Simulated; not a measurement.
**C5H15NO4W: one molecule under many settings**

Aim: run C5H15NO4W under a spread of inputs, and see what each costs and gives.

The runs use an electronic-structure code, Gaussian basis; the settings change from run to run.

## (1) The geometry

An earlier PBE0-D4 in a triple-zeta def2 set relaxation fixed the geometry. W takes a core potential in def2 sets; no spin-orbit term is included.

SMILES `C[N]=[W]([O]C)([O]C)([O]C)[O]C`, 26 atoms, charge 0, spin multiplicity 1.

Atoms are counted from 1 here; the program's logs count them from 0.

Bond lengths: C1–N2 1.413 Å, C1–H12 1.095 Å, C1–H13 1.095 Å, C1–H14 1.095 Å, N2–W3 1.727 Å, W3–O4 1.933 Å, W3–O6 1.886 Å, W3–O8 1.935 Å, W3–O10 1.904 Å, O4–C5 1.397 Å, C5–H15 1.096 Å, C5–H16 1.097 Å, C5–H17 1.095 Å, O6–C7 1.392 Å, C7–H18 1.096 Å, C7–H19 1.094 Å, C7–H20 1.096 Å, O8–C9 1.399 Å and more. Angles: N2–C1–H12 111.0°, N2–C1–H13 110.8°, N2–C1–H14 110.4°, H12–C1–H13 108.1°, H12–C1–H14 108.2°, H13–C1–H14 108.2°, C1–N2–W3 173.1°, N2–W3–O4 105.9°, N2–W3–O6 109.0°, N2–W3–O8 98.3°, N2–W3–O10 108.9°, O4–W3–O6 83.7°, O4–W3–O8 85.1°, O4–W3–O10 145.0°, O6–W3–O8 152.4°, O6–W3–O10 88.2°, O8–W3–O10 86.7°, W3–O4–C5 129.3° and more.

## (2) rPW86-PBE/def2-TZVPP

This run has rVV10 dispersion.

in.yaml reads:

```yaml
crystal:
  periodic: [false, false, false]
  atoms:
    - {symbol: C, position_ang: [-0.516027, -2.833672, -1.189045]}
    - {symbol: N, position_ang: [-0.198766, -1.550849, -0.689253]}
    - {symbol: W, position_ang: [0.185010, 0.081279, -0.276413]}
    - {symbol: O, position_ang: [-1.485943, 0.905288, 0.238437]}
    - {symbol: C, position_ang: [-2.437262, 0.471102, 1.164232]}
    - {symbol: O, position_ang: [0.004734, 1.162540, -1.810687]}
    - {symbol: C, position_ang: [-1.009142, 1.767029, -2.548928]}
    - {symbol: O, position_ang: [0.456573, -0.167713, 1.623550]}
    - {symbol: C, position_ang: [0.713176, 0.895802, 2.495308]}
    - {symbol: O, position_ang: [2.069763, 0.323519, -0.401213]}
    - {symbol: C, position_ang: [3.157688, -0.341155, 0.165899]}
    - {symbol: H, position_ang: [-1.560378, -2.879672, -1.514845]}
    - {symbol: H, position_ang: [0.119342, -3.086714, -2.044271]}
    - {symbol: H, position_ang: [-0.364700, -3.593468, -0.414846]}
    - {symbol: H, position_ang: [-1.960877, 0.036477, 2.050828]}
    - {symbol: H, position_ang: [-3.086960, -0.293207, 0.720636]}
    - {symbol: H, position_ang: [-3.058827, 1.317456, 1.473374]}
    - {symbol: H, position_ang: [-1.327264, 1.112527, -3.368122]}
    - {symbol: H, position_ang: [-0.644155, 2.706950, -2.972857]}
    - {symbol: H, position_ang: [-1.869328, 1.972826, -1.901882]}
    - {symbol: H, position_ang: [0.792357, 0.514761, 3.517673]}
    - {symbol: H, position_ang: [1.653535, 1.404664, 2.242563]}
    - {symbol: H, position_ang: [-0.092063, 1.642216, 2.465966]}
    - {symbol: H, position_ang: [2.932575, -0.644887, 1.195322]}
    - {symbol: H, position_ang: [3.403443, -1.239566, -0.411650]}
    - {symbol: H, position_ang: [4.029194, 0.320165, 0.170120]}
basis:
  gaussian: {orbitals: def2-TZVPP}
hamiltonian: {xc: {name: rPW86-PBE}, dispersion: rvv10}
output: {forces: true}
```

Run with:

```console
dft run in.yaml --threads 11 --pin off --events-out ev --progress --plain --max-ram 166912MiB --backend cuda --devices 0, --max-vram 75GiB
```

The log of the run, cut to the lines that bear on the results:

```text
Functional definition: rPW86-PBE+rVV10
  name "rPW86-PBE+rVV10"
  cite "Murray, Lee & Langreth, J. Chem. Theory Comput. 5, 2754 (2009) doi:10.1021/ct900365q"
  cite "Perdew, Burke & Ernzerhof, Phys. Rev. Lett. 77, 3865 (1996) doi:10.1103/PhysRevLett.77.3865"
  cite "Vydrov & Van Voorhis, J. Chem. Phys. 133, 244103 (2010) doi:10.1063/1.3521275"
  cite "Sabatini, Gorni & de Gironcoli, Phys. Rev. B 87, 041108(R) (2013) doi:10.1103/PhysRevB.87.041108"
  parent "pbe"
[...]
2879 factors; their error is unknown
[...]
mean field -16969.70501643 eV, -623.6251568745 hartree, gradient 2.4e-5 eV, S^2 0.000000; 0 other end points of the search recorded, 0 dependent functions left out
[...]
reference -16969.70519663 eV, -623.6251634968 hartree; 49, 49 occupied and 527, 527 virtual orbitals, 2879 factors
Total energy: -16969.70519663 eV, -623.6251634968 hartree
Atom 0 at    -0.516027    -2.833672    -1.189045 Å, force    -0.055725    -0.219896    -0.099346 eV/Å
Atom 1 at    -0.198766    -1.550849    -0.689253 Å, force    -0.251538    -1.089772    -0.173020 eV/Å
Atom 2 at     0.185010     0.081279    -0.276413 Å, force     0.173220     0.597684    -0.005851 eV/Å
Atom 3 at    -1.485943     0.905288     0.238437 Å, force    -0.226536     0.568399    -0.244601 eV/Å
Atom 4 at    -2.437262     0.471102     1.164232 Å, force    -0.443884    -0.098036     0.354644 eV/Å
[...]
Atom 10 at     3.157688    -0.341155     0.165899 Å, force     0.487213    -0.205281     0.177997 eV/Å
Atom 11 at    -1.560378    -2.879672    -1.514845 Å, force    -0.141671    -0.047301    -0.058237 eV/Å
Atom 12 at     0.119342    -3.086714    -2.044271 Å, force     0.069301    -0.074096    -0.123103 eV/Å
Atom 13 at    -0.364700    -3.593468    -0.414846 Å, force     0.010547    -0.133574     0.083664 eV/Å
Atom 14 at    -1.960877     0.036477     2.050828 Å, force     0.062606    -0.075082     0.145876 eV/Å
Atom 15 at    -3.086960    -0.293207     0.720636 Å, force    -0.099907    -0.116156    -0.044272 eV/Å
Atom 16 at    -3.058827     1.317456     1.473374 Å, force    -0.104479     0.096926     0.063567 eV/Å
Atom 17 at    -1.327264     1.112527    -3.368122 Å, force    -0.064608    -0.073128    -0.120261 eV/Å
Atom 18 at    -0.644155     2.706950    -2.972857 Å, force     0.018576     0.133763    -0.069754 eV/Å
Atom 19 at    -1.869328     1.972826    -1.901882 Å, force    -0.140985     0.036702     0.092342 eV/Å
Atom 20 at     0.792357     0.514761     3.517673 Å, force     0.015371    -0.025733     0.154422 eV/Å
Atom 21 at     1.653535     1.404664     2.242563 Å, force     0.136423     0.091188    -0.034484 eV/Å
Atom 22 at    -0.092063     1.642216     2.465966 Å, force    -0.111688     0.125691     0.000054 eV/Å
Atom 23 at     2.932575    -0.644887     1.195322 Å, force    -0.025807    -0.055451     0.164686 eV/Å
Atom 24 at     3.403443    -1.239566    -0.411650 Å, force     0.048101    -0.134977    -0.063789 eV/Å
Atom 25 at     4.029194     0.320165     0.170120 Å, force     0.139964     0.066267     0.016677 eV/Å
Dipole moment:    -0.124240    -0.205025     0.038258 e Å
```

Wall time 4.6 s (1 × H100 with 11 threads of AMD EPYC 7R13, shared host); peak host memory 1.3 GiB.

Largest force 1.132 eV/Å, dipole 1.17 D.

## (3) B97/x2c-TZVPPall

Set apart from the defaults: atoms shaken by 0.03 Å.

in.yaml reads:

```yaml
crystal:
  periodic: [false, false, false]
  atoms:
    - {symbol: C, position_ang: [-0.455233, -2.823973, -1.166966]}
    - {symbol: N, position_ang: [-0.198297, -1.522531, -0.640084]}
    - {symbol: W, position_ang: [0.168662, 0.060313, -0.247807]}
    - {symbol: O, position_ang: [-1.472915, 0.894487, 0.232873]}
    - {symbol: C, position_ang: [-2.404389, 0.483409, 1.167307]}
    - {symbol: O, position_ang: [0.022049, 1.160913, -1.846987]}
    - {symbol: C, position_ang: [-1.039615, 1.817862, -2.584830]}
    - {symbol: O, position_ang: [0.443210, -0.154434, 1.615405]}
    - {symbol: C, position_ang: [0.679589, 0.911910, 2.460022]}
    - {symbol: O, position_ang: [2.137117, 0.279404, -0.416002]}
    - {symbol: C, position_ang: [3.131473, -0.372462, 0.168037]}
    - {symbol: H, position_ang: [-1.518527, -2.873536, -1.505420]}
    - {symbol: H, position_ang: [0.114122, -3.085575, -2.030197]}
    - {symbol: H, position_ang: [-0.317956, -3.546312, -0.428154]}
    - {symbol: H, position_ang: [-1.909130, 0.013280, 2.121885]}
    - {symbol: H, position_ang: [-3.075159, -0.270630, 0.718704]}
    - {symbol: H, position_ang: [-2.977647, 1.279447, 1.503427]}
    - {symbol: H, position_ang: [-1.365744, 1.154219, -3.352530]}
    - {symbol: H, position_ang: [-0.634304, 2.687607, -3.002793]}
    - {symbol: H, position_ang: [-1.827420, 1.966608, -1.905765]}
    - {symbol: H, position_ang: [0.780616, 0.527112, 3.476058]}
    - {symbol: H, position_ang: [1.616134, 1.405594, 2.291384]}
    - {symbol: H, position_ang: [-0.094756, 1.652488, 2.455813]}
    - {symbol: H, position_ang: [2.924011, -0.672762, 1.180917]}
    - {symbol: H, position_ang: [3.413423, -1.247766, -0.397917]}
    - {symbol: H, position_ang: [4.029813, 0.331879, 0.156960]}
basis:
  gaussian: {orbitals: x2c-TZVPPall}
hamiltonian: {xc: {name: B97}}
output: {forces: true}
```

The command is unchanged.

The log of the run, cut to the lines that bear on the results:

```text
Functional definition: B97
  name "B97"
  cite "Becke, J. Chem. Phys. 107, 8554 (1997) doi:10.1063/1.475007"
[...]
      + integral(e_c_pw_opposite_spin*poly(b97_u_opposite, cos0, cos1, cos2))
3493 factors; their error is unknown
[...]
mean field -454468.91073131 eV, -16701.4244192837 hartree, gradient 2.8e-5 eV, S^2 0.000000; 0 other end points of the search recorded, 0 dependent functions left out
[...]
reference -454468.91077843 eV, -16701.4244210157 hartree; 79, 79 occupied and 538, 538 virtual orbitals, 3493 factors
Total energy: -454468.91077843 eV, -16701.4244210157 hartree
Relativity: scalar
Atom 0 at    -0.455233    -2.823973    -1.166966 Å, force    -1.964041     1.318329    -0.749807 eV/Å
Atom 1 at    -0.198297    -1.522531    -0.640084 Å, force    -0.450960    -3.308181    -1.036347 eV/Å
[...]
Atom 16 at    -2.977647     1.279447     1.503427 Å, force    -1.193762     1.792728     0.542477 eV/Å
Atom 17 at    -1.365744     1.154219    -3.352530 Å, force    -0.317268    -0.535840    -0.836621 eV/Å
Atom 18 at    -0.634304     2.687607    -3.002793 Å, force     0.379080     1.512327    -0.562648 eV/Å
Atom 19 at    -1.827420     1.966608    -1.905765 Å, force    -1.238024     0.658246     0.835510 eV/Å
Atom 20 at     0.780616     0.527112     3.476058 Å, force    -0.244661    -0.064461     0.267493 eV/Å
Atom 21 at     1.616134     1.405594     2.291384 Å, force     0.774899     0.416303    -0.611572 eV/Å
Atom 22 at    -0.094756     1.652488     2.455813 Å, force    -0.718741     0.522300    -0.144467 eV/Å
Atom 23 at     2.924011    -0.672762     1.180917 Å, force    -0.091999    -0.190926     0.780518 eV/Å
Atom 24 at     3.413423    -1.247766    -0.397917 Å, force     0.276745    -0.690835    -0.247669 eV/Å
Atom 25 at     4.029813     0.331879     0.156960 Å, force    -0.561784    -0.944342     0.328094 eV/Å
Dipole moment:    -0.388897    -0.285001     0.109202 e Å
```

Run time: 7 s. Hardware: 1 × H100 with 11 threads of AMD EPYC 7R13, shared host; peak host memory 1.8 GiB.

Largest force 4.822 eV/Å, dipole 2.37 D.

## (4) PBE0-DH/def2-TZVPP

Options: atoms shaken by 0.15 Å, a grid of angular degree 47.

in.yaml reads:

```yaml
crystal:
  periodic: [false, false, false]
  atoms:
    - {symbol: C, position_ang: [-0.695770, -3.042964, -1.279778]}
    - {symbol: N, position_ang: [-0.207598, -1.848759, -0.784379]}
    - {symbol: W, position_ang: [0.368872, 0.227559, -0.202184]}
    - {symbol: O, position_ang: [-1.531295, 0.876104, 0.059511]}
    - {symbol: C, position_ang: [-2.020783, 0.331525, 1.067349]}
    - {symbol: O, position_ang: [-0.354241, 1.156953, -1.685845]}
    - {symbol: C, position_ang: [-0.932183, 1.730578, -2.502996]}
    - {symbol: O, position_ang: [0.449592, 0.100128, 1.467809]}
    - {symbol: C, position_ang: [0.815087, 0.986518, 2.093202]}
    - {symbol: O, position_ang: [2.121495, 0.364945, -0.270203]}
    - {symbol: C, position_ang: [3.174920, -0.377295, -0.040741]}
    - {symbol: H, position_ang: [-1.536931, -2.762547, -1.666051]}
    - {symbol: H, position_ang: [0.043779, -2.934323, -1.974741]}
    - {symbol: H, position_ang: [-0.336547, -3.587775, -0.277732]}
    - {symbol: H, position_ang: [-1.908987, 0.106423, 2.195892]}
    - {symbol: H, position_ang: [-3.053189, -0.381622, 0.771109]}
    - {symbol: H, position_ang: [-3.050250, 1.519982, 1.429484]}
    - {symbol: H, position_ang: [-1.057610, 1.140258, -3.230562]}
    - {symbol: H, position_ang: [-0.438785, 2.592507, -3.025527]}
    - {symbol: H, position_ang: [-1.679765, 1.909105, -1.982976]}
    - {symbol: H, position_ang: [0.920812, 0.450910, 3.423994]}
    - {symbol: H, position_ang: [1.573896, 1.381229, 2.260703]}
    - {symbol: H, position_ang: [-0.098103, 1.490769, 2.275639]}
    - {symbol: H, position_ang: [2.881471, -0.781937, 1.121712]}
    - {symbol: H, position_ang: [3.720101, -1.304493, -0.350184]}
    - {symbol: H, position_ang: [4.038098, 0.341788, 0.268048]}
basis:
  gaussian: {orbitals: def2-TZVPP, final_grid: {core_spheres: 20, valence_spheres: 16, degree: 47}}
hamiltonian: {xc: {name: PBE0-DH}}
```

Same command.

The log of the run, cut to the lines that bear on the results:

```text
Functional definition: PBE0-DH
  name "PBE0-DH"
  cite "Brémond & Adamo, J. Chem. Phys. 135, 024106 (2011) doi:10.1063/1.3604569"
  cite "Perdew, Burke & Ernzerhof, Phys. Rev. Lett. 77, 3865 (1996) doi:10.1103/PhysRevLett.77.3865"
[...]
3469 factors; integrals over basis functions are off by at most 1.2e-3 eV
[...]
mean field -16891.70868589 eV, -620.7588445952 hartree, gradient 8.9e-6 eV, S^2 0.000000; 0 other end points of the search recorded, 0 dependent functions left out; unrestricted orbitals would lower it
10 core orbitals not correlated: weight in the atoms' cores, before any rotation towards them, 1.000 or more for the frozen orbitals, at most 0.000 for the correlated occupied ones
reference -16891.70871976 eV, -620.7588458398 hartree; 39, 39 occupied and 527, 527 virtual orbitals, 3469 factors
second order -90.90715675 eV of doubles, -0.00000000 eV of singles
Total energy: -16903.07211435 eV, -621.1764428888 hartree
```

It took 7 s on 1 × H100 with 11 threads of AMD EPYC 7R13, shared host; peak host memory 3.5 GiB.

## (5) CAM-B3LYP/ANO-RCC-VTZP

Options: charge +1, multiplicity 2, atoms shaken by 0.08 Å, relativity set to scalar.

in.yaml reads:

```yaml
crystal:
  periodic: [false, false, false]
  atoms:
    - {symbol: C, position_ang: [-0.428147, -2.752241, -1.214278]}
    - {symbol: N, position_ang: [-0.196762, -1.579549, -0.764506]}
    - {symbol: W, position_ang: [0.180877, 0.184618, -0.228642]}
    - {symbol: O, position_ang: [-1.475466, 0.817964, 0.232916]}
    - {symbol: C, position_ang: [-2.402127, 0.401944, 1.185493]}
    - {symbol: O, position_ang: [-0.055899, 1.283321, -1.820092]}
    - {symbol: C, position_ang: [-1.162425, 1.765660, -2.659796]}
    - {symbol: O, position_ang: [0.499735, -0.089625, 1.578205]}
    - {symbol: C, position_ang: [0.916814, 1.178508, 2.573753]}
    - {symbol: O, position_ang: [1.887262, 0.360211, -0.506659]}
    - {symbol: C, position_ang: [3.253465, -0.235581, 0.153233]}
    - {symbol: H, position_ang: [-1.471327, -2.960654, -1.641835]}
    - {symbol: H, position_ang: [0.216244, -3.113364, -2.155549]}
    - {symbol: H, position_ang: [-0.409066, -3.571957, -0.437464]}
    - {symbol: H, position_ang: [-2.065349, -0.014434, 2.122671]}
    - {symbol: H, position_ang: [-3.298778, -0.187135, 0.864709]}
    - {symbol: H, position_ang: [-2.945822, 1.497444, 1.591210]}
    - {symbol: H, position_ang: [-1.433281, 1.148066, -3.382054]}
    - {symbol: H, position_ang: [-0.609708, 2.611303, -2.871141]}
    - {symbol: H, position_ang: [-1.906655, 1.981186, -1.887549]}
    - {symbol: H, position_ang: [0.851774, 0.455505, 3.571978]}
    - {symbol: H, position_ang: [1.536089, 1.425583, 2.290796]}
    - {symbol: H, position_ang: [-0.123380, 1.727502, 2.533231]}
    - {symbol: H, position_ang: [2.917427, -0.585066, 1.176678]}
    - {symbol: H, position_ang: [3.441008, -1.372921, -0.313023]}
    - {symbol: H, position_ang: [4.053503, 0.315724, 0.222624]}
basis:
  gaussian: {orbitals: ANO-RCC-VTZP}
total_charge: 1
magnetization: {spin_polarized: true, initial_magnetization: 1}
hamiltonian: {xc: {name: CAM-B3LYP}, pseudopotentials: {relativity: scalar}}
output: {forces: true}
```

The command is unchanged.

The log of the run, cut to the lines that bear on the results:

```text
Functional definition: CAM-B3LYP
  name "CAM-B3LYP"
  cite "Yanai, Tew & Handy, Chem. Phys. Lett. 393, 51 (2004) doi:10.1016/j.cplett.2004.06.011"
  cite "Iikura, Tsuneda, Yanai & Hirao, J. Chem. Phys. 115, 3540 (2001) doi:10.1063/1.1383587"
  cite "Becke, Phys. Rev. A 38, 3098 (1988) doi:10.1103/PhysRevA.38.3098"
  cite "Lee, Yang & Parr, Phys. Rev. B 37, 785 (1988) doi:10.1103/PhysRevB.37.785"
  cite "Vosko, Wilk & Nusair, Can. J. Phys. 58, 1200 (1980) doi:10.1139/p80-159"
[...]
  # Exact exchange under (alpha + beta erf(omega r))/r, Becke's under what is left of 1/r.
[...]
4254 factors; their error is unknown
1088 factors; integrals over basis functions are off by at most 1.1e-5 eV
[...]
mean field -454468.80749270 eV, -16701.4206253350 hartree, gradient 3.8e-6 eV, S^2 0.762592; 2 other end points of the search recorded, 0 dependent functions left out
[...]
Atom 16 at    -2.945822     1.497444     1.591210 Å, force     1.308725    -3.103047    -1.084572 eV/Å
Atom 17 at    -1.433281     1.148066    -3.382054 Å, force    -0.982742    -2.749266    -3.133481 eV/Å
Atom 18 at    -0.609708     2.611303    -2.871141 Å, force    -0.349791     2.302795    -1.925285 eV/Å
Atom 19 at    -1.906655     1.981186    -1.887549 Å, force    -0.567450     0.095895    -0.814716 eV/Å
Atom 20 at     0.851774     0.455505     3.571978 Å, force     0.961622     2.765282    -2.461400 eV/Å
Atom 21 at     1.536089     1.425583     2.290796 Å, force    34.106331    14.113702   -14.964883 eV/Å
Atom 22 at    -0.123380     1.727502     2.533231 Å, force     2.849563    -0.358012     0.188700 eV/Å
Atom 23 at     2.917427    -0.585066     1.176678 Å, force     0.143625     1.047723    -1.019360 eV/Å
Atom 24 at     3.441008    -1.372921    -0.313023 Å, force    -0.448698     3.599778     0.398230 eV/Å
Atom 25 at     4.053503     0.315724     0.222624 Å, force     3.753867     3.700884    -0.577380 eV/Å
Dipole moment:     0.173895    -0.635036     0.387346 e Å
```

It took 31 s on 1 × H100 with 11 threads of AMD EPYC 7R13, shared host; peak host memory 3.4 GiB.

Largest force 46.056 eV/Å, ⟨S²⟩ 0.763.

## (6) wPBEh/ANO-RCC-VTZP

Set apart from the defaults: unrestricted orbitals, atoms shaken by 0.03 Å.

in.yaml reads:

```yaml
crystal:
  periodic: [false, false, false]
  atoms:
    - {symbol: C, position_ang: [-0.485488, -2.774642, -1.172007]}
    - {symbol: N, position_ang: [-0.225523, -1.575611, -0.651281]}
    - {symbol: W, position_ang: [0.228279, 0.073268, -0.261724]}
    - {symbol: O, position_ang: [-1.494125, 0.920277, 0.278550]}
    - {symbol: C, position_ang: [-2.452801, 0.478680, 1.206260]}
    - {symbol: O, position_ang: [0.037427, 1.131978, -1.814480]}
    - {symbol: C, position_ang: [-1.041246, 1.796071, -2.625197]}
    - {symbol: O, position_ang: [0.451555, -0.173910, 1.613130]}
    - {symbol: C, position_ang: [0.730705, 0.935958, 2.467367]}
    - {symbol: O, position_ang: [2.083156, 0.285734, -0.375436]}
    - {symbol: C, position_ang: [3.162791, -0.349358, 0.208429]}
    - {symbol: H, position_ang: [-1.580879, -2.862421, -1.526924]}
    - {symbol: H, position_ang: [0.132706, -3.127659, -2.043366]}
    - {symbol: H, position_ang: [-0.350860, -3.540263, -0.405960]}
    - {symbol: H, position_ang: [-1.986277, 0.008891, 2.060569]}
    - {symbol: H, position_ang: [-3.023588, -0.255574, 0.699685]}
    - {symbol: H, position_ang: [-3.082972, 1.308771, 1.479866]}
    - {symbol: H, position_ang: [-1.318588, 1.099352, -3.376046]}
    - {symbol: H, position_ang: [-0.671791, 2.726388, -3.005823]}
    - {symbol: H, position_ang: [-1.828833, 2.020913, -1.887635]}
    - {symbol: H, position_ang: [0.827967, 0.518988, 3.512448]}
    - {symbol: H, position_ang: [1.661651, 1.403069, 2.269536]}
    - {symbol: H, position_ang: [-0.029300, 1.676862, 2.495589]}
    - {symbol: H, position_ang: [2.854157, -0.660781, 1.246348]}
    - {symbol: H, position_ang: [3.395905, -1.230369, -0.411713]}
    - {symbol: H, position_ang: [4.035787, 0.324824, 0.262822]}
basis:
  gaussian: {orbitals: ANO-RCC-VTZP}
magnetization: {spin_polarized: true, initial_magnetization: 0}
hamiltonian: {xc: {name: wPBEh}}
```

Launched as before.

The log of the run, cut to the lines that bear on the results:

```text
Functional definition: wPBEh
  name "wPBEh"
  cite "Heyd, Scuseria & Ernzerhof, J. Chem. Phys. 118, 8207 (2003) doi:10.1063/1.1564060"
  cite "Krukau, Vydrov, Izmaylov & Scuseria, J. Chem. Phys. 125, 224106 (2006) doi:10.1063/1.2404663"
  cite "Heyd & Scuseria, J. Chem. Phys. 120, 7274 (2004) doi:10.1063/1.1668634"
  cite "Ernzerhof & Perdew, J. Chem. Phys. 109, 3313 (1998) doi:10.1063/1.476928"
  cite "Perdew, Burke & Ernzerhof, Phys. Rev. Lett. 77, 3865 (1996) doi:10.1103/PhysRevLett.77.3865"
  parent pbe
[...]
4356 factors; their error is unknown
254 factors; integrals over basis functions are off by at most 5.8e-7 eV
[...]
mean field -454439.37441952 eV, -16700.3389798461 hartree, gradient 1.9e-5 eV, S^2 0.000000; 0 other end points of the search recorded, 0 dependent functions left out
reference -454439.37455531 eV, -16700.3389848362 hartree; 79, 79 occupied and 535, 535 virtual orbitals, 4356 factors
Total energy: -454439.37455531 eV, -16700.3389848362 hartree
Relativity: scalar
```

Wall time 14 s (1 × H100 with 11 threads of AMD EPYC 7R13, shared host); peak host memory 2 GiB.

⟨S²⟩ 0.000.

(Part 1 of 2 ends here.)
